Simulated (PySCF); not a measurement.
# Ir, Ir⁺, Ir²⁺, Ir³⁺: ionisation energies in aug-cc-pwCVDZ-PP with ECP60, part 4 of 4

Aim: the ionisation energy of iridium from differences of total energies, at each level of theory, and how far each lands from the tabulated value where there is one.

PySCF 2.14.0; aug-cc-pwCVDZ-PP with ECP60, a scalar-relativistic core potential. The scripts are equivalent inputs of a driver's runs. The steps go on from the part before.

### 8 Ir³⁺, method by method

**UHF**

The input, input.py:

```python
from pyscf import gto, scf, dft, mp, cc
import basis_set_exchange as bse
txt = bse.get_basis("aug-cc-pwCVDZ-PP", elements=["Ir"], fmt="nwchem", header=False)
cut = txt.index("\nECP")
mol = gto.M(atom="Ir 0 0 0", charge=3, spin=4, symmetry="D2h",
            basis=gto.basis.parse(txt[:cut]),
            ecp={"Ir": gto.basis.parse_ecp(txt[cut:])})
mf = scf.UHF(mol)
mf.irrep_nelec = {'Ag': (3, 1), 'B1g': (1, 1), 'B2g': (1, 0), 'B3g': (1, 0), 'B1u': (1, 1), 'B2u': (1, 1), 'B3u': (1, 1)}
mf.kernel()
```

Output:

```text
damping factor = 0
level_shift factor = 0
DIIS = <class 'pyscf.scf.diis.CDIIS'>
diis_start_cycle = 1
diis_space = 10
diis_damp = 0
SCF conv_tol = 1e-09
SCF conv_tol_grad = None
number electrons alpha = 9  beta = 5
cycle= 1 E= -101.754945513465  delta_E= -0.00425  |g|= 0.0218  |ddm|= 0.048
cycle= 2 E= -101.755203438162  delta_E= -0.000258  |g|= 0.00675  |ddm|= 0.0163
cycle= 3 E= -101.755272857225  delta_E= -6.94e-05  |g|= 0.0026  |ddm|= 0.0117
cycle= 4 E= -101.755290555565  delta_E= -1.77e-05  |g|= 0.000381  |ddm|= 0.009
cycle= 5 E= -101.755290810271  delta_E= -2.55e-07  |g|= 9.39e-05  |ddm|= 0.00105
cycle= 6 E= -101.755290817921  delta_E= -7.65e-09  |g|= 9.7e-06  |ddm|= 0.000174
cycle= 7 E= -101.755290817982  delta_E= -6.17e-11  |g|= 1.12e-06  |ddm|= 1.49e-05
converged SCF energy = -101.755290817982  <S^2> = 6.0029459  2S+1 = 5.0011782
```

Time after the integrals: 0.41 s (1 thread of Neoverse-V2, shared host).

Orbital energies by shell (radii are means over both spins):

```tsv
shell	electrons	mean orbital energy (eV)	spread (eV)	rms radius (bohr)
5s α	1	-149.22	0	1.06
5s β	1	-142.97	0	1.06
5p α	3	-102.36	1.609	1.21
5p β	3	-93.689	1.080	1.21
5d α	5	-44.753	1.931	1.65
5d β	1	-40.586	0	1.65
```

⟨S²⟩ = 6.003, ⟨L²⟩ = 6.03.

Energies and moments cover only the electrons outside the core potential. Spin-orbit coupling, absent here, splits the open shell strongly.

**LDA**

input.py, as changed from the run before:

```diff
@@ -7,3 +7,3 @@
             ecp={"Ir": gto.basis.parse_ecp(txt[cut:])})
-mf = scf.UHF(mol)
+mf = dft.UKS(mol, xc="LDA,VWN")
 mf.irrep_nelec = {'Ag': (3, 1), 'B1g': (1, 1), 'B2g': (1, 0), 'B3g': (1, 0), 'B1u': (1, 1), 'B2u': (1, 1), 'B3u': (1, 1)}
```

Output:

```text
damping factor = 0
level_shift factor = 0
DIIS = <class 'pyscf.scf.diis.CDIIS'>
diis_start_cycle = 1
diis_space = 10
diis_damp = 0
SCF conv_tol = 1e-09
SCF conv_tol_grad = None
number electrons alpha = 9  beta = 5
XC functionals = LDA,VWN
    P. A. M. Dirac.,  Math. Proc. Cambridge Philos. Soc. 26, 376 (1930)
    F. Bloch.,  Z. Phys. 57, 545 (1929)
    S. H. Vosko, L. Wilk, and M. Nusair.,  Can. J. Phys. 58, 1200 (1980)
cycle= 1 E= -102.120642892818  delta_E= -0.00894  |g|= 0.0439  |ddm|= 0.229
cycle= 2 E= -102.121014637676  delta_E= -0.000372  |g|= 0.0276  |ddm|= 0.0675
cycle= 3 E= -102.121222036696  delta_E= -0.000207  |g|= 0.000758  |ddm|= 0.0274
cycle= 4 E= -102.121222164599  delta_E= -1.28e-07  |g|= 5.88e-05  |ddm|= 0.000512
cycle= 5 E= -102.121222165663  delta_E= -1.06e-09  |g|= 3.32e-06  |ddm|= 5.86e-05
cycle= 6 E= -102.121222165666  delta_E= -3.44e-12  |g|= 4.78e-08  |ddm|= 3.44e-06
converged SCF energy = -102.121222165666  <S^2> = 6.000395  2S+1 = 5.000158
```

Time after the integrals: 0.64 s (1 thread of Neoverse-V2, shared host).

**PBE**

input.py, as changed from the run before:

```diff
@@ -7,3 +7,3 @@
             ecp={"Ir": gto.basis.parse_ecp(txt[cut:])})
-mf = dft.UKS(mol, xc="LDA,VWN")
+mf = dft.UKS(mol, xc="PBE")
 mf.irrep_nelec = {'Ag': (3, 1), 'B1g': (1, 1), 'B2g': (1, 0), 'B3g': (1, 0), 'B1u': (1, 1), 'B2u': (1, 1), 'B3u': (1, 1)}
```

Output:

```text
damping factor = 0
level_shift factor = 0
DIIS = <class 'pyscf.scf.diis.CDIIS'>
diis_start_cycle = 1
diis_space = 10
diis_damp = 0
SCF conv_tol = 1e-09
SCF conv_tol_grad = None
number electrons alpha = 9  beta = 5
XC functionals = PBE
    J. P. Perdew, K. Burke, and M. Ernzerhof.,  Phys. Rev. Lett. 77, 3865 (1996)
    J. P. Perdew, K. Burke, and M. Ernzerhof.,  Phys. Rev. Lett. 78, 1396 (1997)
    J. P. Perdew, K. Burke, and M. Ernzerhof.,  Phys. Rev. Lett. 77, 3865 (1996)
    J. P. Perdew, K. Burke, and M. Ernzerhof.,  Phys. Rev. Lett. 78, 1396 (1997)
cycle= 1 E= -102.373536513952  delta_E= -0.00801  |g|= 0.0167  |ddm|= 0.232
cycle= 2 E= -102.373602066877  delta_E= -6.56e-05  |g|= 0.00645  |ddm|= 0.0151
cycle= 3 E= -102.37361321376  delta_E= -1.11e-05  |g|= 0.00132  |ddm|= 0.00708
cycle= 4 E= -102.37361366795  delta_E= -4.54e-07  |g|= 6.51e-05  |ddm|= 0.00138
cycle= 5 E= -102.373613669221  delta_E= -1.27e-09  |g|= 4.16e-06  |ddm|= 6.64e-05
cycle= 6 E= -102.373613669227  delta_E= -5.51e-12  |g|= 6.81e-08  |ddm|= 4.24e-06
converged SCF energy = -102.373613669227  <S^2> = 6.0006192  2S+1 = 5.0002477
```

It took 0.91 s on 1 thread of Neoverse-V2, shared host, the integrals not counted.

**PBE0**

input.py, as changed from the run before:

```diff
@@ -7,3 +7,3 @@
             ecp={"Ir": gto.basis.parse_ecp(txt[cut:])})
-mf = dft.UKS(mol, xc="PBE")
+mf = dft.UKS(mol, xc="PBE0")
 mf.irrep_nelec = {'Ag': (3, 1), 'B1g': (1, 1), 'B2g': (1, 0), 'B3g': (1, 0), 'B1u': (1, 1), 'B2u': (1, 1), 'B3u': (1, 1)}
```

Output:

```text
damping factor = 0
level_shift factor = 0
DIIS = <class 'pyscf.scf.diis.CDIIS'>
diis_start_cycle = 1
diis_space = 10
diis_damp = 0
SCF conv_tol = 1e-09
SCF conv_tol_grad = None
number electrons alpha = 9  beta = 5
XC functionals = PBE0
    C. Adamo and V. Barone.,  J. Chem. Phys. 110, 6158 (1999)
    M. Ernzerhof and G. E. Scuseria.,  J. Chem. Phys. 110, 5029 (1999)
cycle= 1 E= -102.356125929684  delta_E= -0.00527  |g|= 0.0119  |ddm|= 0.159
cycle= 2 E= -102.356198161821  delta_E= -7.22e-05  |g|= 0.00171  |ddm|= 0.0147
cycle= 3 E= -102.35620251539  delta_E= -4.35e-06  |g|= 0.000546  |ddm|= 0.00392
cycle= 4 E= -102.35620289369  delta_E= -3.78e-07  |g|= 0.000162  |ddm|= 0.00132
cycle= 5 E= -102.356202915186  delta_E= -2.15e-08  |g|= 2.24e-05  |ddm|= 0.000328
cycle= 6 E= -102.356202915673  delta_E= -4.87e-10  |g|= 1.02e-06  |ddm|= 5.37e-05
converged SCF energy = -102.356202915673  <S^2> = 6.0009938  2S+1 = 5.0003975
```

It took 1.1 s on 1 thread of Neoverse-V2, shared host, the integrals not counted.

**r2SCAN**

input.py, as changed from the run before:

```diff
@@ -7,3 +7,3 @@
             ecp={"Ir": gto.basis.parse_ecp(txt[cut:])})
-mf = dft.UKS(mol, xc="PBE0")
+mf = dft.UKS(mol, xc="R2SCAN")
 mf.irrep_nelec = {'Ag': (3, 1), 'B1g': (1, 1), 'B2g': (1, 0), 'B3g': (1, 0), 'B1u': (1, 1), 'B2u': (1, 1), 'B3u': (1, 1)}
```

Output:

```text
damping factor = 0
level_shift factor = 0
DIIS = <class 'pyscf.scf.diis.CDIIS'>
diis_start_cycle = 1
diis_space = 10
diis_damp = 0
SCF conv_tol = 1e-09
SCF conv_tol_grad = None
number electrons alpha = 9  beta = 5
XC functionals = R2SCAN
    J. W. Furness, A. D. Kaplan, J. Ning, J. P. Perdew, and J. Sun.,  J. Phys. Chem. Lett. 11, 8208-8215 (2020)
    J. W. Furness, A. D. Kaplan, J. Ning, J. P. Perdew, and J. Sun.,  J. Phys. Chem. Lett. 11, 9248-9248 (2020)
    J. W. Furness, A. D. Kaplan, J. Ning, J. P. Perdew, and J. Sun.,  J. Phys. Chem. Lett. 11, 8208-8215 (2020)
    J. W. Furness, A. D. Kaplan, J. Ning, J. P. Perdew, and J. Sun.,  J. Phys. Chem. Lett. 11, 9248-9248 (2020)
cycle= 1 E= -102.404616017704  delta_E= -0.00538  |g|= 0.015  |ddm|= 0.174
cycle= 2 E= -102.404665695969  delta_E= -4.97e-05  |g|= 0.0039  |ddm|= 0.0144
cycle= 3 E= -102.404669509181  delta_E= -3.81e-06  |g|= 0.000949  |ddm|= 0.00479
cycle= 4 E= -102.404669762866  delta_E= -2.54e-07  |g|= 0.000113  |ddm|= 0.00107
cycle= 5 E= -102.404669767723  delta_E= -4.86e-09  |g|= 4.95e-06  |ddm|= 0.000168
cycle= 6 E= -102.404669767739  delta_E= -1.55e-11  |g|= 6.6e-07  |ddm|= 9.14e-06
converged SCF energy = -102.404669767739  <S^2> = 6.0016033  2S+1 = 5.0006413
```

Time after the integrals: 2.4 s (1 thread of Neoverse-V2, shared host).

**r2SCANh**

input.py, as changed from the run before:

```diff
@@ -7,3 +7,3 @@
             ecp={"Ir": gto.basis.parse_ecp(txt[cut:])})
-mf = dft.UKS(mol, xc="R2SCAN")
+mf = dft.UKS(mol, xc="HYB_MGGA_XC_R2SCANH")
 mf.irrep_nelec = {'Ag': (3, 1), 'B1g': (1, 1), 'B2g': (1, 0), 'B3g': (1, 0), 'B1u': (1, 1), 'B2u': (1, 1), 'B3u': (1, 1)}
```

Output:

```text
damping factor = 0
level_shift factor = 0
DIIS = <class 'pyscf.scf.diis.CDIIS'>
diis_start_cycle = 1
diis_space = 10
diis_damp = 0
SCF conv_tol = 1e-09
SCF conv_tol_grad = None
number electrons alpha = 9  beta = 5
XC functionals = HYB_MGGA_XC_R2SCANH
    M. Bursch, H. Neugebauer, S. Ehlert, and S. Grimme.,  J. Chem. Phys. 156, 134105 (2022)
cycle= 1 E= -102.389089662929  delta_E= -0.00489  |g|= 0.0135  |ddm|= 0.154
cycle= 2 E= -102.389152819955  delta_E= -6.32e-05  |g|= 0.00334  |ddm|= 0.0154
cycle= 3 E= -102.389156919228  delta_E= -4.1e-06  |g|= 0.000954  |ddm|= 0.00482
cycle= 4 E= -102.389157326316  delta_E= -4.07e-07  |g|= 0.000162  |ddm|= 0.00139
cycle= 5 E= -102.389157343879  delta_E= -1.76e-08  |g|= 7.56e-06  |ddm|= 0.000347
cycle= 6 E= -102.389157343905  delta_E= -2.64e-11  |g|= 5.31e-07  |ddm|= 1.25e-05
converged SCF energy = -102.389157343905  <S^2> = 6.0016842  2S+1 = 5.0006736
```

It took 2.5 s on 1 thread of Neoverse-V2, shared host, the integrals not counted.

**BHandHLYP**

input.py, as changed from the run before:

```diff
@@ -7,3 +7,3 @@
             ecp={"Ir": gto.basis.parse_ecp(txt[cut:])})
-mf = dft.UKS(mol, xc="HYB_MGGA_XC_R2SCANH")
+mf = dft.UKS(mol, xc="BHANDHLYP")
 mf.irrep_nelec = {'Ag': (3, 1), 'B1g': (1, 1), 'B2g': (1, 0), 'B3g': (1, 0), 'B1u': (1, 1), 'B2u': (1, 1), 'B3u': (1, 1)}
```

Output:

```text
damping factor = 0
level_shift factor = 0
DIIS = <class 'pyscf.scf.diis.CDIIS'>
diis_start_cycle = 1
diis_space = 10
diis_damp = 0
SCF conv_tol = 1e-09
SCF conv_tol_grad = None
number electrons alpha = 9  beta = 5
XC functionals = BHANDHLYP
    A. D. Becke.,  J. Chem. Phys. 98, 1372 (1993)
    Defined through Gaussian implementation.
cycle= 1 E= -102.264669636218  delta_E= -0.00399  |g|= 0.0126  |ddm|= 0.125
cycle= 2 E= -102.264781719236  delta_E= -0.000112  |g|= 0.00291  |ddm|= 0.0172
cycle= 3 E= -102.264798664753  delta_E= -1.69e-05  |g|= 0.000933  |ddm|= 0.00727
cycle= 4 E= -102.264800653047  delta_E= -1.99e-06  |g|= 0.000291  |ddm|= 0.00275
cycle= 5 E= -102.264800792499  delta_E= -1.39e-07  |g|= 2.87e-05  |ddm|= 0.000884
cycle= 6 E= -102.264800793028  delta_E= -5.29e-10  |g|= 2.75e-06  |ddm|= 4.93e-05
converged SCF energy = -102.264800793028  <S^2> = 6.0013822  2S+1 = 5.0005529
```

It took 1.1 s on 1 thread of Neoverse-V2, shared host, the integrals not counted.

**BLYP**

input.py, as changed from the run before:

```diff
@@ -7,3 +7,3 @@
             ecp={"Ir": gto.basis.parse_ecp(txt[cut:])})
-mf = dft.UKS(mol, xc="BHANDHLYP")
+mf = dft.UKS(mol, xc="BLYP")
 mf.irrep_nelec = {'Ag': (3, 1), 'B1g': (1, 1), 'B2g': (1, 0), 'B3g': (1, 0), 'B1u': (1, 1), 'B2u': (1, 1), 'B3u': (1, 1)}
```

Output:

```text
damping factor = 0
level_shift factor = 0
DIIS = <class 'pyscf.scf.diis.CDIIS'>
diis_start_cycle = 1
diis_space = 10
diis_damp = 0
SCF conv_tol = 1e-09
SCF conv_tol_grad = None
number electrons alpha = 9  beta = 5
XC functionals = BLYP
    A. D. Becke.,  Phys. Rev. A 38, 3098 (1988)
    C. Lee, W. Yang, and R. G. Parr.,  Phys. Rev. B 37, 785 (1988)
    B. Miehlich, A. Savin, H. Stoll, and H. Preuss.,  Chem. Phys. Lett. 157, 200 (1989)
cycle= 1 E= -102.329512543353  delta_E= -0.00885  |g|= 0.017  |ddm|= 0.266
cycle= 2 E= -102.329583398801  delta_E= -7.09e-05  |g|= 0.00711  |ddm|= 0.016
cycle= 3 E= -102.329597257515  delta_E= -1.39e-05  |g|= 0.00143  |ddm|= 0.00779
cycle= 4 E= -102.329597773654  delta_E= -5.16e-07  |g|= 6.12e-05  |ddm|= 0.00145
cycle= 5 E= -102.329597774805  delta_E= -1.15e-09  |g|= 4.69e-06  |ddm|= 6.4e-05
cycle= 6 E= -102.329597774812  delta_E= -6.89e-12  |g|= 1.85e-08  |ddm|= 4.47e-06
converged SCF energy = -102.329597774812  <S^2> = 6.0006458  2S+1 = 5.0002583
```

It took 0.92 s on 1 thread of Neoverse-V2, shared host, the integrals not counted.

**wB97X**

input.py, as changed from the run before:

```diff
@@ -7,3 +7,3 @@
             ecp={"Ir": gto.basis.parse_ecp(txt[cut:])})
-mf = dft.UKS(mol, xc="BLYP")
+mf = dft.UKS(mol, xc="WB97X")
 mf.irrep_nelec = {'Ag': (3, 1), 'B1g': (1, 1), 'B2g': (1, 0), 'B3g': (1, 0), 'B1u': (1, 1), 'B2u': (1, 1), 'B3u': (1, 1)}
```

Output:

```text
damping factor = 0
level_shift factor = 0
DIIS = <class 'pyscf.scf.diis.CDIIS'>
diis_start_cycle = 1
diis_space = 10
diis_damp = 0
SCF conv_tol = 1e-09
SCF conv_tol_grad = None
number electrons alpha = 9  beta = 5
XC functionals = WB97X
    J.-D. Chai and M. Head-Gordon.,  J. Chem. Phys. 128, 084106 (2008)
cycle= 1 E= -102.376655601789  delta_E= -0.00471  |g|= 0.0148  |ddm|= 0.18
cycle= 2 E= -102.376792142416  delta_E= -0.000137  |g|= 0.0044  |ddm|= 0.0183
cycle= 3 E= -102.376819178132  delta_E= -2.7e-05  |g|= 0.00191  |ddm|= 0.00803
cycle= 4 E= -102.376828223783  delta_E= -9.05e-06  |g|= 0.000678  |ddm|= 0.00518
cycle= 5 E= -102.376829673946  delta_E= -1.45e-06  |g|= 4.33e-05  |ddm|= 0.00291
cycle= 6 E= -102.376829676935  delta_E= -2.99e-09  |g|= 4.04e-06  |ddm|= 0.000123
cycle= 7 E= -102.376829676955  delta_E= -1.93e-11  |g|= 4.42e-07  |ddm|= 8.49e-06
converged SCF energy = -102.376829676955  <S^2> = 6.0011921  2S+1 = 5.0004768
```

It took 1.6 s on 1 thread of Neoverse-V2, shared host, the integrals not counted.

### 9 Ir³⁺, continued

**MP2 (valence)**

input.py: that of step 8 with these lines changed.

```diff
@@ -7,4 +7,5 @@
             ecp={"Ir": gto.basis.parse_ecp(txt[cut:])})
-mf = dft.UKS(mol, xc="WB97X")
+mf = scf.UHF(mol)
 mf.irrep_nelec = {'Ag': (3, 1), 'B1g': (1, 1), 'B2g': (1, 0), 'B3g': (1, 0), 'B1u': (1, 1), 'B2u': (1, 1), 'B3u': (1, 1)}
 mf.kernel()
+mp.UMP2(mf, frozen=4).kernel()
```

The driver printed no log here.

Time after the integrals: 0.13 s (1 thread of Neoverse-V2, shared host).

With 6 electrons correlated, the MP2 correlation energy is -0.08777 hartree (-0.05082 same spin, -0.03695 opposite spin); the SCS form gives -0.06128. Largest pairs of shells: 5d-5d -0.0878.

**MP2 (valence and next inner shell)**

input.py, as changed from the run before:

```diff
@@ -10,2 +10,2 @@
 mf.kernel()
-mp.UMP2(mf, frozen=4).kernel()
+mp.UMP2(mf, frozen=0).kernel()
```

No log was kept for this step.

It took 0.21 s on 1 thread of Neoverse-V2, shared host, the integrals not counted.

With 14 electrons correlated, the MP2 correlation energy is -0.31515 hartree (-0.10518 same spin, -0.20996 opposite spin); the SCS form gives -0.28702. Largest pairs of shells: 5p-5d -0.1279, 5d-5d -0.0878, 5p-5p -0.0581, 5s-5p -0.0241, 5s-5d -0.0129.

Spin density of Ir³⁺ at UHF in the xz plane next to the nucleus (x to the right, z up), 3.4 Å wide.

Ten even steps from ' ' (0.00 e/Å³) to '@' (1.76 e/Å³):
```
                                        
                                        
                                        
                  ....                  
            ....::----::....            
            ..::========::..            
        ....==++%%@@@@%%++==....        
        ..::++##@@@@@@@@##++::..        
        ::--%%@@**....**@@%%--::        
        ::==@@@@..    ..@@@@==::        
        ::==@@@@..    ..@@@@==::        
        ::--%%@@**....**@@%%--::        
        ..::++##@@@@@@@@##++::..        
        ....==++%%@@@@%%++==....        
            ..::========::..            
            ....::----::....            
                  ....                  
                                        
                                        
                                        
```

### 10 How the shells move

Highest occupied Hartree-Fock shell of each state: Ir 6s β at -7.303 eV; Ir⁺ 6s α at -16.634 eV; Ir²⁺ 5d β at -28.726 eV; Ir³⁺ 5d β at -40.586 eV.

### 11 Differences of total energies

Ionisation energy: Ir [Xe] 4f14 5d7 6s2 (4F) → Ir⁺ [Xe] 4f14 5d7 6s1 (5F).

```tsv
method	value (eV)	error (eV)	CPU time, both states (s)
UHF	7.031	-1.896	0.91
LDA	9.355	+0.429	1.2
PBE	8.920	-0.006	1.6
PBE0	8.641	-0.285	2.2
r2SCAN	8.689	-0.237	5.1
r2SCANh	8.634	-0.293	5.4
BHandHLYP	8.579	-0.347	2.2
BLYP	9.060	+0.134	1.8
wB97X	9.168	+0.242	3.2
MP2 (valence)	8.596	-0.330	1.2
SCS-MP2 (valence)	8.748	-0.178	1.2
MP2 (valence and next inner shell)	8.808	-0.118	1.4
SCS-MP2 (valence and next inner shell)	8.853	-0.073	1.4
```

Reference: 8.926 eV (measured; NIST levels, between the centres of gravity of the two terms). Errors of the correlated levels include the incompleteness of this basis.

Ionisation energy: Ir⁺ [Xe] 4f14 5d7 6s1 (5F) → Ir²⁺ [Xe] 4f14 5d7 (4F).

```tsv
method	value (eV)	less the reference (eV)	CPU time, both states (s)
UHF	16.347	-0.653	0.81
LDA	18.363	+1.363	1.1
PBE	18.024	+1.024	1.6
PBE0	17.745	+0.745	2.1
r2SCAN	18.011	+1.011	4.4
r2SCANh	17.925	+0.925	4.7
BHandHLYP	17.344	+0.344	2.1
BLYP	17.891	+0.891	1.6
wB97X	17.077	+0.077	3
MP2 (valence)	17.343	+0.343	1.1
SCS-MP2 (valence)	17.039	+0.039	1.1
MP2 (valence and next inner shell)	17.684	+0.684	1.2
SCS-MP2 (valence and next inner shell)	17.348	+0.348	1.2
```

Reference: 17 ± 0.3 eV (semi-empirical (NIST evaluation); NIST Atomic Spectra Database, ionization energies). The reference lies between the lowest fine-structure levels, while these numbers refer to the centres of the terms. Errors of the correlated levels include the incompleteness of this basis.

Ionisation energy: Ir²⁺ [Xe] 4f14 5d7 (4F) → Ir³⁺ [Xe] 4f14 5d6 (5D).

```tsv
method	value (eV)	less the reference (eV)	CPU time, both states (s)
UHF	27.468	-0.532	0.8
LDA	29.542	+1.542	1.2
PBE	29.311	+1.311	1.7
PBE0	29.154	+1.154	2.1
r2SCAN	28.988	+0.988	4.4
r2SCANh	28.973	+0.973	4.6
BHandHLYP	29.046	+1.046	2.1
BLYP	29.341	+1.341	1.7
wB97X	29.141	+1.141	3
MP2 (valence)	28.629	+0.629	1.1
SCS-MP2 (valence)	28.769	+0.769	1.1
MP2 (valence and next inner shell)	28.546	+0.546	1.2
SCS-MP2 (valence and next inner shell)	28.549	+0.549	1.2
```

Reference: 28 ± 1.6 eV (theoretical estimate listed by NIST; NIST Atomic Spectra Database, ionization energies). The reference lies between the lowest fine-structure levels, while these numbers refer to the centres of the terms. Errors of the correlated levels include the incompleteness of this basis.

Times are CPU seconds on a shared host without the integrals; correlated rows include their Hartree-Fock run, whose time holds the symmetry-adapted start and any spin-orbit constants, while functionals begin from orbitals already made.

### 12 What came out

This closing draws on all 4 parts.

| quantity | value |
| --- | --- |
| ionisation energy, Ir | UHF 7.031, MP2 (valence and next inner shell) 8.808 eV; reference 8.926 |
| ionisation energy, Ir⁺ | UHF 16.347, MP2 (valence and next inner shell) 17.684 eV; reference 17 ± 0.3 |
| ionisation energy, Ir²⁺ | UHF 27.468, MP2 (valence and next inner shell) 28.546 eV; reference 28 ± 1.6 |

Accuracy against cost (mean over 1 difference):

```tsv
method	mean absolute miss against the measured value (with the measured fine structure taken into account where it is known) (eV)	CPU time, both states (s)
UHF	1.896	0.91
LDA	0.429	1.2
PBE	0.006	1.6
PBE0	0.285	2.2
r2SCAN	0.237	5.1
r2SCANh	0.293	5.4
BHandHLYP	0.347	2.2
BLYP	0.134	1.8
wB97X	0.242	3.2
MP2 (valence)	0.330	1.2
SCS-MP2 (valence)	0.178	1.2
MP2 (valence and next inner shell)	0.118	1.4
SCS-MP2 (valence and next inner shell)	0.073	1.4
```

In words: PBE lands nearest to the measured value (off by 0.01 eV); UHF misses by most (1.90 eV). Hartree-Fock falls short because the species with more electrons holds more correlation energy, which it lacks. PBE is off by -0.01 eV. All values hold for this basis alone; no basis-set limit was taken. The dearest level timed, r2SCANh, costs 5.9 times the cheapest, UHF, and differs from the measured value (with the measured fine structure taken into account where it is known) by 0.29 against 1.90 eV.
